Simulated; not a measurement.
## Molecular dynamics of HfO2

Input:

```yaml
crystal:
  lattice:
    - [5.316346, 0.0, 0.0]
    - [0.0, 5.352579, 0.0]
    - [-0.857673, 0.0, 5.447125]
  atoms:
    - { symbol: Hf, position: [0.2652674, 0.10353868, 0.23758698] }
    - { symbol: Hf, position: [0.76555935, 0.53446692, 0.32565903] }
    - { symbol: Hf, position: [0.75119988, 0.96559758, 0.85718966] }
    - { symbol: Hf, position: [0.26782016, 0.48004249, 0.77026754] }
    - { symbol: O, position: [0.1119347, 0.33864196, 0.44407104] }
    - { symbol: O, position: [1.04096811, 0.82744447, 0.18511327] }
    - { symbol: O, position: [0.94456792, 0.70537723, 0.64640223] }
    - { symbol: O, position: [0.07849831, 0.17585687, 0.88578744] }
    - { symbol: O, position: [0.47912093, 0.64364849, 0.59569206] }
    - { symbol: O, position: [0.60362131, 0.24097057, 0.15470193] }
    - { symbol: O, position: [0.50534478, 0.18598766, 0.61879459] }
    - { symbol: O, position: [0.56789258, 0.71641099, 1.0510653] }
basis:
  ecutwfc: 420.0
kpoints:
  mp_grid: { grid: [3, 3, 3] }
hamiltonian:
  xc: lda
  pseudopotentials: { kind: paw, paw: { folder: soft_1 } }
scf:
  occupations: { method: fermi_dirac, width: 0.3 }
  lower_state_search: "off"
md:
  timestep: 1.12
  n_steps: 180
  ensemble: nvt_langevin
  temperature: 2800.0
  initial_velocities: maxwell_boltzmann
  seed: 13816
  friction: 0.02
  temperature_schedule:
    - { n_steps: 135, end_temperature: 300.0 }
    - { n_steps: 45, end_temperature: 300.0 }
```

Command:

```bash
$ dft run input.yaml --threads 2 --pin off --max-ram 5120MiB --backend cpu --events-out ev --progress --plain --runs-dir out
```

It goes on from the last frame of an earlier run, with new velocities.

Output, in part (step lines):

```
md step     0: t =     0.00 fs  T =  2566.7 K (target 2800.0 K)  F+E_penalty+E_count = -66369.37756646 eV  E_kin = 3.981208 eV  (13 SCF iters)
md step     1: t =     1.12 fs  T =  2570.9 K (target 2790.7 K)  F+E_penalty+E_count = -66369.40177823 eV  E_kin = 3.987821 eV  (9 SCF iters)
md step     2: t =     2.24 fs  T =  2711.5 K (target 2772.2 K)  F+E_penalty+E_count = -66369.40856334 eV  E_kin = 4.205911 eV  (9 SCF iters)
md step     3: t =     3.36 fs  T =  2828.1 K (target 2753.7 K)  F+E_penalty+E_count = -66369.38809282 eV  E_kin = 4.386687 eV  (9 SCF iters)
md step     4: t =     4.48 fs  T =  3069.9 K (target 2735.2 K)  F+E_penalty+E_count = -66369.34412393 eV  E_kin = 4.761773 eV  (9 SCF iters)
md step     5: t =     5.60 fs  T =  3208.3 K (target 2716.7 K)  F+E_penalty+E_count = -66369.27452961 eV  E_kin = 4.976444 eV  (7 SCF iters)
md step     6: t =     6.72 fs  T =  3484.1 K (target 2698.1 K)  F+E_penalty+E_count = -66369.15988136 eV  E_kin = 5.404218 eV  (7 SCF iters)
md step     7: t =     7.84 fs  T =  3741.2 K (target 2679.6 K)  F+E_penalty+E_count = -66368.98184924 eV  E_kin = 5.803045 eV  (7 SCF iters)
[... lines left out ...]
md step   179: t =   200.48 fs  T =   704.7 K (target 300.0 K)  F+E_penalty+E_count = -66372.70222894 eV  E_kin = 1.093014 eV  (5 SCF iters)
md step   180: t =   201.60 fs  T =   734.1 K (target 300.0 K)  F+E_penalty+E_count = -66372.71188012 eV  E_kin = 1.138723 eV  (8 SCF iters)
```

The steps, from the saved trajectory:

```tsv
time (fs)	T (K)	potential energy less start (eV)
0	2567	0.000
6.72	3484	0.218
13.44	2183	1.724
20.16	2424	2.330
26.88	2395	2.487
33.6	2804	2.396
40.32	3976	1.057
47.04	4300	0.091
53.76	3993	-0.087
60.48	3037	0.486
67.2	2329	0.769
73.92	2730	-0.096
80.64	2864	-0.859
87.36	2316	-1.018
94.08	2034	-1.329
100.8	1843	-1.744
107.52	1967	-1.874
114.24	1818	-1.671
120.96	1774	-1.650
127.68	1403	-1.552
134.4	901	-1.401
141.12	1034	-1.542
147.84	1136	-1.967
154.56	1015	-2.064
161.28	875	-2.118
168	860	-2.411
174.72	857	-2.743
181.44	816	-3.018
188.16	662	-3.126
194.88	633	-3.236
201.6	734	-3.334
```

All steps were run. The schedule's set-point averaged 511 K over the second half and the system 1139 K, so it lags behind the ramp. A run of 0.2 ps of so small a system gives no equilibrium averages. Limits of this set-up: PAW files made for another functional.

Mean squared displacements from the first frame to the last, about the centre of mass: Hf 0.05 Å², O 0.26 Å².

Last frame:

```xyz
12
Lattice="5.3163 0.0000 0.0000 0.0000 5.3526 0.0000 -0.8577 0.0000 5.4471" Properties=species:S:1:pos:R:3
Hf 1.171 0.112 1.183
Hf 3.642 2.741 1.845
Hf 3.117 5.145 4.441
Hf 0.872 2.470 3.965
O 0.143 1.715 2.208
O 4.783 4.288 0.824
O 4.412 3.698 3.583
O -0.465 1.037 4.887
O 1.984 3.972 2.677
O 2.695 1.346 0.343
O 2.492 1.171 3.045
O 1.457 4.033 5.301
```

Run time: 35 min on 2 threads of Arm Neoverse V1, on a shared host, peak memory 0.7 GiB.
